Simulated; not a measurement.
# HfNb2F: a trial structure relaxed, part 2 of 2

Aim: relax a trial structure of HfNb2F and see where it ends.

DFT PBE, scalar-relativistic, plane waves, PAW.

**4. Final relaxation**

The end of the coarse run is made exact in the group found at a tolerance of 0.06 Å and reduced to its primitive cell.

input.yaml reads:

```yaml
crystal:
  lattice:
    - [2.8419024222, 0.0, 0.0]
    - [0.0, 2.8419024222, 0.0]
    - [0.0, 0.0, 9.0045654411]
  atoms:
    - { symbol: Hf, position: [0.5, 0.5, 0.5] }
    - { symbol: Nb, position: [0.0, 0.0, 0.2336650555] }
    - { symbol: Nb, position: [0.0, 0.0, 0.7663349445] }
    - { symbol: F, position: [0.0, 0.0, 0.0] }
basis:
  ecutwfc: 420
kpoints:
  mp_grid: { grid: [16, 16, 6] }
hamiltonian:
  xc: pbe
scf:
  occupations: { method: gaussian, width: 0.1 }
output:
  forces: true
  stress: true
  eigenvalues: true
  write_density: true
  write_potential: true
  elf: true
  volumetric_format: npy
relax:
  adjacent_minimum: "off"
  f_tol: 0.01
  max_steps: 80
  cell: { stress_tol: 0.05 }
```

On the command line:

```
$ dft run input.yaml --threads 1 --pin off --max-ram 2560MiB --backend cpu --events-out ev --progress --plain --runs-dir out
```

Standard output:

```text
Warning: RAYON_NUM_THREADS=1 ignored (pool sized by the plan → 1); use --threads N
[... 10 set-up lines as earlier in the session ...]
Crystal: 4 atoms, lattice volume = 72.725 Å³
Basis set: ecut = 420 eV, 1443 PW (Γ), exchange–correlation on 40×40×128 points (8 copies of the dense FFT grid, shifted against one another)
Bands: 36, of which v1, the nominal top of the filled ones, is band 30 counted from 1 (29 counted from 0)
[... 1 set-up line as earlier in the session ...]
Space group: P4/mmm (ITA 123), of the structure as read, at distance tolerance 4.2e-5 Å
k-points: 180 of 1536
[... 10 set-up lines as earlier in the session ...]
SCF iter   1: F=—  HF=-25633.709670 eV  |F-HF|=—  |Δ(HF+E_count)|=         —  Δρ=6.95e-3  dr2=3.44e-2  ethr=1.77e-3  ⟨swp⟩=5.1  Hψ=22628  notcnv=0
preconditioner: auto → LDOS  [metal: Δε(μ)=0.004 eV  Ē_g=17.356 eV  σ=0.100 eV  W_gap=0.02  n_scr=26 (ndim 8)  ℏωp=31.7 eV  f_vac=0.032  D(μ)=4.45/eV (n_scr^D=48)  β→1.0]
SCF iter   2: F=—  HF=-25633.702910 eV  |F-HF|=—  |Δ(HF+E_count)|=   6.76e-3  Δρ=3.08e-3  dr2=3.88e-3  ethr=5.83e-5  ⟨swp⟩=2.0  Hψ=11144  notcnv=0  defer=9
SCF iter   3: F=—  HF=-25633.703443 eV  |F-HF|=—  |Δ(HF+E_count)|=   5.33e-4  Δρ=1.02e-3  dr2=8.63e-4  ethr=6.58e-6  ⟨swp⟩=2.0  Hψ=11328  notcnv=0  defer=10
SCF iter   4: F=—  HF=-25633.703380 eV  |F-HF|=—  |Δ(HF+E_count)|=   6.28e-5  Δρ=3.82e-4  dr2=1.21e-4  ethr=1.46e-6  ⟨swp⟩=2.0  Hψ=10275  notcnv=0  defer=10
SCF iter   5: F=—  HF=-25633.703361 eV  |F-HF|=—  |Δ(HF+E_count)|=   1.90e-5  Δρ=1.80e-4  dr2=1.63e-5  ethr=2.05e-7  ⟨swp⟩=2.0  Hψ=11436  notcnv=0  defer=10
SCF iter   6: F=—  HF=-25633.702873 eV  |F-HF|=—  |Δ(HF+E_count)|=   4.88e-4  Δρ=7.52e-5  dr2=4.63e-6  ethr=2.76e-8  ⟨swp⟩=2.0  Hψ=11628  notcnv=0  defer=10
SCF iter   7: F=—  HF=-25633.702875 eV  |F-HF|=—  |Δ(HF+E_count)|=   1.81e-6  Δρ=2.07e-5  dr2=2.24e-7  ethr=7.86e-9  ⟨swp⟩=2.0  Hψ=8617  notcnv=0  defer=10
SCF iter   8: F=-25633.702875 eV  HF=-25633.702875 eV  |F-HF|=3.76e-9  |Δ(HF+E_count)|=   1.86e-7  Δρ=5.40e-6  dr2=1.82e-8  ethr=1.69e-10  ⟨swp⟩=11.6  Hψ=42704  notcnv=0
SCF 1 converged in 8 iterations: F = -25633.702875 eV  dr2 = 1.82e-8
relax step   1: F+E_penalty+E_count = -25633.70287514 eV  Δ(F+E_penalty+E_count) = +0.000e0 eV  max|allowed force component| = 5.357e-2 eV/Å  Δτ_max = 0.0000 Å  P = +0.233 GPa  Ω = 72.725 Å³  (8 SCF iters, dr2 threshold 1.00e-7 eV, accepted)
Crystal: 4 atoms, lattice volume = 72.958 Å³
Basis set: ecut = 420 eV, 1441 PW (Γ), exchange–correlation on 40×40×128 points (8 copies of the dense FFT grid, shifted against one another)
Initial density: handed on by an earlier stage of this run
Initial wavefunctions: those handed on with the density
iter 1 solved again at ethr=2.79e-5 eV; its pass at ethr=3.10e-3 eV (dr2=1.65e-2 eV) is discarded
SCF iter   1: F=—  HF=-25633.705433 eV  |F-HF|=—  |Δ(HF+E_count)|=         —  Δρ=2.49e-3  dr2=1.63e-2  ethr=2.79e-5  ⟨swp⟩=1.4  Hψ=29838  notcnv=0
preconditioner: auto → LDOS  [metal: Δε(μ)=0.005 eV  Ē_g=17.348 eV  σ=0.100 eV  W_gap=0.03  n_scr=26 (ndim 8)  ℏωp=31.6 eV  f_vac=0.035  D(μ)=4.50/eV (n_scr^D=48)  β→1.0]
SCF iter   2: F=—  HF=-25633.704085 eV  |F-HF|=—  |Δ(HF+E_count)|=   1.35e-3  Δρ=1.03e-3  dr2=8.29e-4  ethr=2.76e-5  ⟨swp⟩=2.0  Hψ=7964  notcnv=0
SCF iter   3: F=—  HF=-25633.704085 eV  |F-HF|=—  |Δ(HF+E_count)|=   3.19e-7  Δρ=6.13e-4  dr2=5.46e-4  ethr=1.41e-6  ⟨swp⟩=2.0  Hψ=11295  notcnv=0
SCF iter   4: F=—  HF=-25633.704011 eV  |F-HF|=—  |Δ(HF+E_count)|=   7.42e-5  Δρ=2.04e-4  dr2=8.68e-5  ethr=9.26e-7  ⟨swp⟩=2.8  Hψ=10722  notcnv=0
SCF iter   5: F=—  HF=-25633.703614 eV  |F-HF|=—  |Δ(HF+E_count)|=   3.97e-4  Δρ=5.55e-5  dr2=1.73e-6  ethr=1.47e-7  ⟨swp⟩=2.0  Hψ=9369  notcnv=0
SCF iter   6: F=-25633.703613 eV  HF=-25633.703613 eV  |F-HF|=2.14e-7  |Δ(HF+E_count)|=   9.31e-7  Δρ=2.14e-5  dr2=1.29e-7  ethr=6.78e-10  ⟨swp⟩=10.7  Hψ=57473  notcnv=0
SCF 2 converged in 6 iterations: F = -25633.703613 eV  dr2 = 1.29e-7
relax step   2: F+E_penalty+E_count = -25633.70361330 eV  Δ(F+E_penalty+E_count) = -7.382e-4 eV  max|allowed force component| = 3.929e-2 eV/Å  Δτ_max = 0.0155 Å  P = +0.254 GPa  Ω = 72.958 Å³  energy of the carried Pulay correction = -2.728e-4 eV  (6 SCF iters, dr2 threshold 4.00e-7 eV, accepted)
Crystal: 4 atoms, lattice volume = 73.228 Å³
iter 1 solved again at ethr=1.30e-4 eV; its pass at ethr=3.10e-3 eV (dr2=7.66e-2 eV) is discarded
SCF iter   1: F=—  HF=-25633.708923 eV  |F-HF|=—  |Δ(HF+E_count)|=         —  Δρ=3.29e-3  dr2=7.69e-2  ethr=1.30e-4  ⟨swp⟩=1.0  Hψ=24097  notcnv=0
preconditioner: auto → LDOS  [metal: Δε(μ)=0.001 eV  Ē_g=17.324 eV  σ=0.100 eV  W_gap=0.01  n_scr=26 (ndim 8)  ℏωp=31.6 eV  f_vac=0.035  D(μ)=4.53/eV (n_scr^D=48)  β→1.0]
SCF iter   2: F=—  HF=-25633.704057 eV  |F-HF|=—  |Δ(HF+E_count)|=   4.87e-3  Δρ=1.12e-3  dr2=1.70e-3  ethr=1.30e-4  ⟨swp⟩=1.8  Hψ=6930  notcnv=0
SCF iter   3: F=—  HF=-25633.704007 eV  |F-HF|=—  |Δ(HF+E_count)|=   4.96e-5  Δρ=5.42e-4  dr2=8.82e-4  ethr=2.89e-6  ⟨swp⟩=2.0  Hψ=11275  notcnv=0
SCF iter   4: F=—  HF=-25633.703902 eV  |F-HF|=—  |Δ(HF+E_count)|=   1.06e-4  Δρ=1.45e-4  dr2=8.25e-5  ethr=1.49e-6  ⟨swp⟩=1.8  Hψ=8682  notcnv=0
SCF iter   5: F=—  HF=-25633.703468 eV  |F-HF|=—  |Δ(HF+E_count)|=   4.34e-4  Δρ=5.12e-5  dr2=5.37e-6  ethr=1.40e-7  ⟨swp⟩=2.3  Hψ=10649  notcnv=0
SCF iter   6: F=-25633.703467 eV  HF=-25633.703467 eV  |F-HF|=1.86e-8  |Δ(HF+E_count)|=   1.07e-6  Δρ=2.04e-5  dr2=2.98e-7  ethr=6.78e-10  ⟨swp⟩=7.4  Hψ=47312  notcnv=0
the search or the solves at the SCF's close seem to have found levels that the self-consistency loop had missed (the run counts 1). By its estimate they hold under 1e-12 electrons; where the run keeps them, the occupations were computed again with them
SCF 3 converged in 6 iterations: F = -25633.703467 eV  dr2 = 2.98e-7
relax step   3: F+E_penalty+E_count = -25633.70346669 eV  Δ(F+E_penalty+E_count) = +1.466e-4 eV  max|allowed force component| = 2.092e-2 eV/Å  Δτ_max = 0.0060 Å  P = -0.300 GPa  Ω = 73.228 Å³  energy of the carried Pulay correction = -5.883e-4 eV  (6 SCF iters, dr2 threshold 4.00e-7 eV, accepted)
Crystal: 4 atoms, lattice volume = 73.023 Å³
iter 1 solved again at ethr=3.29e-5 eV; its pass at ethr=3.10e-3 eV (dr2=1.94e-2 eV) is discarded
SCF iter   1: F=—  HF=-25633.705638 eV  |F-HF|=—  |Δ(HF+E_count)|=         —  Δρ=1.68e-3  dr2=1.94e-2  ethr=3.29e-5  ⟨swp⟩=1.0  Hψ=23831  notcnv=0
preconditioner: auto → LDOS  [metal: Δε(μ)=0.004 eV  Ē_g=17.345 eV  σ=0.100 eV  W_gap=0.02  n_scr=26 (ndim 8)  ℏωp=31.6 eV  f_vac=0.035  D(μ)=4.53/eV (n_scr^D=48)  β→1.0]
SCF iter   2: F=—  HF=-25633.704380 eV  |F-HF|=—  |Δ(HF+E_count)|=   1.26e-3  Δρ=5.36e-4  dr2=3.99e-4  ethr=3.29e-5  ⟨swp⟩=1.8  Hψ=6852  notcnv=0
SCF iter   3: F=—  HF=-25633.704361 eV  |F-HF|=—  |Δ(HF+E_count)|=   1.93e-5  Δρ=2.38e-4  dr2=1.70e-4  ethr=6.77e-7  ⟨swp⟩=2.0  Hψ=11268  notcnv=0
SCF iter   4: F=—  HF=-25633.703912 eV  |F-HF|=—  |Δ(HF+E_count)|=   4.49e-4  Δρ=7.74e-5  dr2=1.11e-5  ethr=2.88e-7  ⟨swp⟩=2.6  Hψ=10537  notcnv=0
SCF iter   5: F=—  HF=-25633.703912 eV  |F-HF|=—  |Δ(HF+E_count)|=   5.75e-7  Δρ=2.51e-5  dr2=1.32e-6  ethr=1.89e-8  ⟨swp⟩=2.0  Hψ=9482  notcnv=0
SCF iter   6: F=-25633.703911 eV  HF=-25633.703911 eV  |F-HF|=1.63e-8  |Δ(HF+E_count)|=   3.16e-7  Δρ=9.82e-6  dr2=9.00e-8  ethr=4.41e-10  ⟨swp⟩=10.0  Hψ=52976  notcnv=0
SCF 4 converged in 6 iterations: F = -25633.703911 eV  dr2 = 9.00e-8
relax step   4: F+E_penalty+E_count = -25633.70391148 eV  Δ(F+E_penalty+E_count) = -4.448e-4 eV  max|allowed force component| = 8.815e-4 eV/Å  Δτ_max = 0.0005 Å  P = +0.010 GPa  Ω = 73.023 Å³  energy of the carried Pulay correction = -3.492e-4 eV  (6 SCF iters, dr2 threshold 2.60e-7 eV, accepted)
Basis set: ecut = 420 eV, 1441 PW (Γ), exchange–correlation on 40×40×120 points (8 copies of the dense FFT grid, shifted against one another)
Initial wavefunctions: pseudopotential atomic-orbital guess (no wavefunctions were taken with the density)
iter 1 solved again at ethr=5.79e-8 eV; its pass at ethr=3.10e-3 eV (dr2=3.42e-5 eV) is discarded
SCF iter   1: F=—  HF=-25633.703958 eV  |F-HF|=—  |Δ(HF+E_count)|=         —  Δρ=4.38e-5  dr2=3.62e-7  ethr=5.79e-8  ⟨swp⟩=4.0  Hψ=41304  notcnv=0
preconditioner: auto → LDOS  [metal: Δε(μ)=0.000 eV  Ē_g=17.341 eV  σ=0.100 eV  W_gap=0.00  n_scr=26 (ndim 8)  ℏωp=31.6 eV  f_vac=0.035  D(μ)=4.55/eV (n_scr^D=48)  β→1.0]
SCF iter   2: F=—  HF=-25633.704362 eV  |F-HF|=—  |Δ(HF+E_count)|=   4.04e-4  Δρ=2.48e-5  dr2=1.70e-7  ethr=6.13e-10  ⟨swp⟩=3.0  Hψ=15955  notcnv=0
SCF iter   3: F=—  HF=-25633.704362 eV  |F-HF|=—  |Δ(HF+E_count)|=   4.15e-8  Δρ=1.18e-5  dr2=6.58e-8  ethr=2.89e-10  ⟨swp⟩=2.0  Hψ=11793  notcnv=0
SCF iter   4: F=—  HF=-25633.704362 eV  |F-HF|=—  |Δ(HF+E_count)|=   1.82e-8  Δρ=5.27e-6  dr2=5.97e-9  ethr=1.12e-10  ⟨swp⟩=2.0  Hψ=11645  notcnv=0
SCF iter   5: F=—  HF=-25633.704362 eV  |F-HF|=—  |Δ(HF+E_count)|=   8.36e-9  Δρ=1.54e-6  dr2=1.59e-9  ethr=1.01e-11  ⟨swp⟩=2.0  Hψ=11802  notcnv=0
SCF iter   6: F=—  HF=-25633.704362 eV  |F-HF|=—  |Δ(HF+E_count)|=  1.75e-10  Δρ=5.11e-7  dr2=1.73e-10  ethr=2.70e-12  ⟨swp⟩=2.0  Hψ=11242  notcnv=0
SCF iter   7: F=-25633.704362 eV  HF=-25633.704362 eV  |F-HF|=0.00e0  |Δ(HF+E_count)|=  4.37e-11  Δρ=2.74e-7  dr2=3.55e-11  ethr=1.00e-12  ⟨swp⟩=5.5  Hψ=27987  notcnv=0
SCF 5 converged in 7 iterations: F = -25633.704362 eV  dr2 = 3.55e-11
relax step   5: F+E_penalty+E_count = -25633.70436197 eV  Δ(F+E_penalty+E_count) = -4.505e-4 eV  max|allowed force component| = 1.066e-3 eV/Å  Δτ_max = 0.0000 Å  P = +0.021 GPa  Ω = 73.023 Å³  stress off target by 4.03e-2 GPa  SCF on the basis re-selected at this cell (its energy is not comparable with the rows above)  (7 SCF iters)
basis re-selected at this cell: Δ(F+E_penalty+E_count) = -4.505e-4 eV, ΔP = +0.012 GPa vs the last step (what re-selecting the basis moved, of the pressure what is left beyond the Pulay correction that the steps carried, after the strain that the cell walked since its last selection, with what the two solves' SCF thresholds leave and, on support functions, any second-order correction that the steps lacked; it is no measure of the basis error at this ecutwfc). The dense FFT grid was sized anew with the basis: this SCF ran on 20×20×60 points, the steps before it on 20×20×64, so part of this shift can come from that change (see relax.cell in the input reference). This SCF's stress stands 4.03e-2 GPa from its target on what of the cell is left free (relax.cell.stress_tol is 5.00e-2 GPa) and its largest allowed force component is 1.07e-3 eV/Å (relax.f_tol is 1.00e-2 eV/Å): within both
SCF converged after 7 iterations
Free energy (F): -25633.704362 eV
Harris-Foulkes:  -25633.704362 eV  (|F-HF|=0.00e0)
Internal energy: -25633.681619 eV  (E = F + TS)
E sigma→0 (E₀):  -25633.692991 eV
Entropy (-TS):   -0.022743 eV (-5.686 meV/atom)
Fermi energy:    15.462343 eV
--- Per-component energies (eV) ---
  E_band       = -253.303026
  E_kinetic    = 1418.774048
  E_local      = -9755.934884  (includes V_loc(G=0)·N_el)
  E_nonlocal   = -929.115269
  E_hartree    = 4333.418420
  E_xc         = -729.552173
  E_vxc        = -792.432807  (∫ρ·V_xc dr)
  E_paw        = -13276.172757  (= ΣΔE_a)
  E_vpaw       = 1138.567285  (= ΣTr[D̂ρ^β])
  E_aug_tail   = 0.002095  (compensation charges beyond the density's cutoff)
  E_ewald      = -6695.101098
  E_smearing   = -0.022743  (= −TS)
  E_closure    = 0.000000  (closes the sum)
  Σ components = -25633.704362   (vs F -25633.704362, Δ=0.00e0)
--- Forces (eV/Å), atoms counted from 1 ---
  atom   1  Hf     0.00000000     0.00000000     0.00000000
  atom   2  Nb     0.00000000     0.00000000     0.00106627
  atom   3  Nb     0.00000000     0.00000000    -0.00106627
  atom   4  F      0.00000000     0.00000000     0.00000000
  max |Σ_I F_I| component: 2.19e-29 eV/Å
--- Stress (GPa, compression-positive) ---
        0.040297       0.000000       0.000000
        0.000000       0.040297       0.000000
        0.000000       0.000000      -0.017157
  P = ⅓ Tr σ = 0.0211 GPa (0.211 kbar)
--- Band table (eV; the first three rows and the last of 180) ---
  k-point 0: bands = ["-45.8537", "-39.5522", "-39.5516", "-15.9091", "-15.8395", "-15.0899", "-15.0899", "-15.0829", "-15.0829", "-14.4712", "-14.0550", "-14.0550", "-9.5260", "4.2153", "4.2266", "4.2266", "4.2369", "4.2910", "4.2990", "4.2990", "7.4704", "9.3871", "9.8427", "9.8427", "11.4648", "11.6087", "12.8391", "13.1655", "14.7905", "16.2388", "16.7044", "17.2546", "17.2546", "17.8734", "18.1429", "18.1429"]
  k-point 1: bands = ["-45.8537", "-39.5523", "-39.5514", "-15.9347", "-15.8110", "-15.0897", "-15.0897", "-15.0831", "-15.0831", "-14.4747", "-14.0550", "-14.0550", "-9.5252", "4.2153", "4.2266", "4.2266", "4.2370", "4.2910", "4.2990", "4.2990", "7.4364", "9.4565", "9.8425", "9.8425", "11.4177", "11.6422", "12.8430", "13.1602", "14.7925", "16.0767", "16.7665", "17.2974", "17.2974", "17.9757", "18.0777", "18.0777"]
  k-point 2: bands = ["-45.8537", "-39.5526", "-39.5512", "-15.9653", "-15.7744", "-15.0891", "-15.0891", "-15.0837", "-15.0837", "-14.4817", "-14.0550", "-14.0550", "-9.5237", "4.2153", "4.2266", "4.2266", "4.2371", "4.2910", "4.2990", "4.2990", "7.3733", "9.5952", "9.8422", "9.8422", "11.3363", "11.6937", "12.8511", "13.1490", "14.7964", "15.8096", "16.8780", "17.4107", "17.4107", "17.9212", "17.9212", "18.1283"]
  k-point 179: bands = ["-45.7010", "-39.3411", "-39.3402", "-15.9067", "-15.9067", "-15.8876", "-15.8876", "-15.6771", "-15.5461", "-14.9904", "-14.9904", "-14.2993", "-9.1928", "4.2046", "4.2046", "4.2418", "4.2698", "4.2698", "4.2955", "4.3095", "7.9435", "8.5501", "8.5501", "11.8914", "12.2820", "12.5039", "13.5759", "13.5759", "14.6384", "14.6384", "17.8378", "18.5915", "18.5915", "19.6728", "20.6665", "21.1639"]
--- Relaxed structure (4 steps of the walk, 4 accepted, 1 SCFs on fresh bases) ---
  F+E_penalty+E_count = -25633.70436197 eV   max|allowed force component| = 1.066e-3 eV/Å   (the final SCF, on the basis selected at the relaxed cell)
  cell:  # Å, volume = 73.0231 Å³
    - [2.853080356167845, 0.0, 0.0]
    - [0.0, 2.853080356167845, 0.0]
    - [0.0, 0.0, 8.970818871949131]
  atoms:
    - { symbol: Hf, position: [0.5, 0.5, 0.5] }
    - { symbol: Nb, position: [-7.412238577293751e-36, 3.3090350791489965e-36, 0.23477413646442016] }
    - { symbol: Nb, position: [1.0588912253276787e-36, 3.838480691812836e-36, 0.7652258635355798] }
    - { symbol: F, position: [5.294456126638394e-36, 2.7795894664851568e-36, 2.1071020187042487e-20] }
```

Run time: 37 s. Hardware: 1 thread of AMD EPYC 9R45 (Zen 5), shared host; peak memory 0.7 GiB.

The steps of the relaxation:

| step | energy from step 1 (eV/cell) | largest force component (eV/Å) | pressure (GPa) | volume (Å³) |
| --- | --- | --- | --- | --- |
| 1 | 0.0000 | 0.0536 | 0.23 | 72.72 |
| 2 | -0.0007 | 0.0393 | 0.25 | 72.96 |
| 3 | -0.0006 | 0.0209 | -0.30 | 73.23 |
| 4 | -0.0010 | 0.0009 | 0.01 | 73.02 |
| 5 | -0.0015 | 0.0011 | 0.02 | 73.02 |

Step 1 is the start. Step 5 repeats the geometry before it on a plane-wave basis chosen anew for that cell, so its energy need not be comparable with the rows above.

|  | before | after | change |
| --- | --- | --- | --- |
| a (Å) | 2.842 | 2.853 | +0.4 % |
| b (Å) | 2.842 | 2.853 | +0.4 % |
| c (Å) | 9.005 | 8.971 | -0.4 % |
| volume (Å³/atom) | 18.18 | 18.26 | +0.4 % |
| shortest distance (Å) | 2.104 | 2.106 | +0.1 % |
| space group (0.01 Å) | P4/mmm | P4/mmm | same |

The run keeps the 16 symmetry operations of the start, so it could not have lowered the symmetry.

Density in a lattice plane of the grid's cell (edges 2.85 and 8.97 Å, at 0.000 of the third edge), which holds Nb and F.

Values in e/Å³, 12 rows by 6 columns:
```
 1.17  0.55  0.13  0.06  0.13  0.55
 3.36  1.85  0.35  0.19  0.35  1.85
 4.66  4.25  0.81  0.33  0.81  4.25
 0.98  0.58  0.29  0.25  0.29  0.58
 0.20  0.21  0.22  0.23  0.22  0.21
 0.19  0.19  0.22  0.24  0.22  0.19
 0.20  0.21  0.22  0.23  0.22  0.21
 0.98  0.58  0.29  0.25  0.29  0.58
 4.66  4.25  0.81  0.33  0.81  4.25
 3.36  1.85  0.35  0.19  0.35  1.85
 1.17  0.55  0.13  0.06  0.13  0.55
14.02  4.49  0.29  0.06  0.29  4.49
```
Columns run along the first of these edges and rows up along the second, over one cell in 6 and 12 even steps from the bottom left corner. Atoms in the plane (fractional): Nb at (1.00, 0.23), Nb at (0.00, 0.77), F at (0.00, 0.00).

ELF in the same plane.

Values, 12 rows by 6 columns:
```
0.58 0.43 0.12 0.04 0.12 0.43
0.74 0.64 0.22 0.25 0.22 0.64
0.22 0.72 0.42 0.33 0.42 0.72
0.43 0.26 0.31 0.60 0.31 0.26
0.53 0.52 0.48 0.45 0.48 0.52
0.65 0.46 0.21 0.15 0.21 0.46
0.53 0.52 0.48 0.45 0.48 0.52
0.43 0.26 0.31 0.60 0.31 0.26
0.22 0.72 0.42 0.33 0.42 0.72
0.74 0.64 0.22 0.25 0.22 0.64
0.58 0.43 0.12 0.04 0.12 0.43
0.40 0.79 0.52 0.02 0.52 0.79
```
Columns run along the first of these edges and rows up along the second, over one cell in 6 and 12 even steps from the bottom left corner. Atoms in the plane (fractional): Nb at (1.00, 0.23), Nb at (0.00, 0.77), F at (0.00, 0.00).

Both are smooth fields of the valence electrons: close to the nuclei they are not physical.

Outside the cores ELF peaks at 0.82 in the shell around F, 0.6 Å from F; 0.66 between the atoms, 2.0 Å from Hf.

**5. The same system, input altered**

input.yaml reads:

```yaml
crystal:
  lattice:
    - [2.8530803562, 0.0, 0.0]
    - [0.0, 2.8530803562, 0.0]
    - [0.0, 0.0, 8.9708188719]
  atoms:
    - { symbol: Hf, position: [0.5, 0.5, 0.5] }
    - { symbol: Nb, position: [0.0, 0.0, 0.2347741365] }
    - { symbol: Nb, position: [0.0, 0.0, 0.7652258635] }
    - { symbol: F, position: [0.0, 0.0, 0.0] }
basis:
  ecutwfc: 420
kpoints:
  mp_grid: { grid: [20, 20, 8] }
hamiltonian:
  xc: pbe
scf:
  occupations: { method: gaussian, width: 0.1 }
  convergence: { dr2_threshold: 0.0001 }
output:
  forces: true
  eigenvalues: true
  stress: true
```

On the command line:

```
$ dft run input.yaml --threads 1 --pin off --max-ram 2560MiB --backend cpu --events-out ev --progress --plain --runs-dir out
```

Standard output, cut to the lines that bear on the results:

```text
Warning: scf.convergence.dr2_threshold = 1e-4 eV is looser than this run's default, which is 1e-7 eV or tighter. The error in the forces grows as the threshold's square root, so leave the key out unless less accurate forces are enough
Warning: output.stress: scf.convergence.dr2_threshold = 1e-4 eV is looser than the 4e-10 eV advised for a printed stress (1e-10 eV for each atom of the cell: 4). What an SCF threshold leaves in a stress goes as its square root, and in the free energy as the threshold itself, and one [...]
Warning: RAYON_NUM_THREADS=1 ignored (pool sized by the plan → 1); use --threads N
[...]
[... 1 set-up line as earlier in the session ...]
[...]
SCF converged after 6 iterations
Free energy (F): -25633.704864 eV
[...]
E sigma→0 (E₀):  -25633.693917 eV
Entropy (-TS):   -0.021894 eV (-5.474 meV/atom)
Fermi energy:    15.459483 eV
[...]
--- Forces (eV/Å), atoms counted from 1 ---
  atom   1  Hf    -0.00000000    -0.00000000     0.00000000
  atom   2  Nb     0.00000000     0.00000000    -0.00251131
  atom   3  Nb     0.00000000     0.00000000     0.00251131
  atom   4  F     -0.00000000     0.00000000     0.00000000
[...]
--- Stress (GPa, compression-positive) ---
        0.123015       0.000000       0.000000
        0.000000       0.123015       0.000000
        0.000000       0.000000       0.043177
  P = ⅓ Tr σ = 0.0964 GPa (0.964 kbar)
--- Band table (eV; the first three rows and the last of 330) ---
[...]
```

Run time: 11 s. Hardware: 1 thread of AMD EPYC 9R45 (Zen 5), shared host; peak memory 0.83 GiB.

**6. A look at that input**

This run ends as converged, with warnings (force scf threshold loose, stress scf threshold loose). Its log warns: «scf.convergence.dr2_threshold = 1e-4 eV is looser than this run's default, which is 1e-7 eV or tighter. The error in the forces grows as the threshold's square root ...»

Look at the input: scf.convergence.dr2_threshold is 0.0001. The tolerance lets an unconverged density pass as converged.

The way back: delete scf.convergence.dr2_threshold (the default then holds).

```csv
run,ending,energy change,pressure (GPa),gap (eV),force (eV/Å),cycles,time
step 4,converged,0,0.0,0.00,0.00,-,37 s
altered,converged,-0.1 meV/atom,0.1,0.00,0.00,6,11 s
```

Changing the k-point mesh and convergence setting leaves the energy as it was (-0.1 meV/atom).

**7. Results**

The summary covers parts 1 to 2. Changes of volume or cell count from the first structure of part 1.

| quantity | value |
| --- | --- |
| symmetry at the end (tolerance 0.05 Å) | space group P4/mmm (No. 123) |
| conventional cell | a = 2.853 Å, b = 2.853 Å, c = 8.971 Å, α = 90.00°, β = 90.00°, γ = 90.00° |
| volume | 18.26 Å³/atom |
| energy over the elements (uncorrected; H, N, O, F and Cl as molecules) | -0.54 eV/atom |
| gap on the mesh | none (metal) |

In words: The space group P4/mmm (No. 123) is kept, and the volume per atom grows by 23.6 % from the first guess. It lies below the elements, which doesn't yet make it stable: competing phases were not computed in this session. No finished test with a distortion of lower symmetry is shown, so the end may be a saddle point. The runs treat Hf without spin-orbit coupling. Where forces pass 15 eV/Å atoms stand far too close, the PAW spheres overlap strongly and those numbers are rough. Other magnetic orders were not searched.
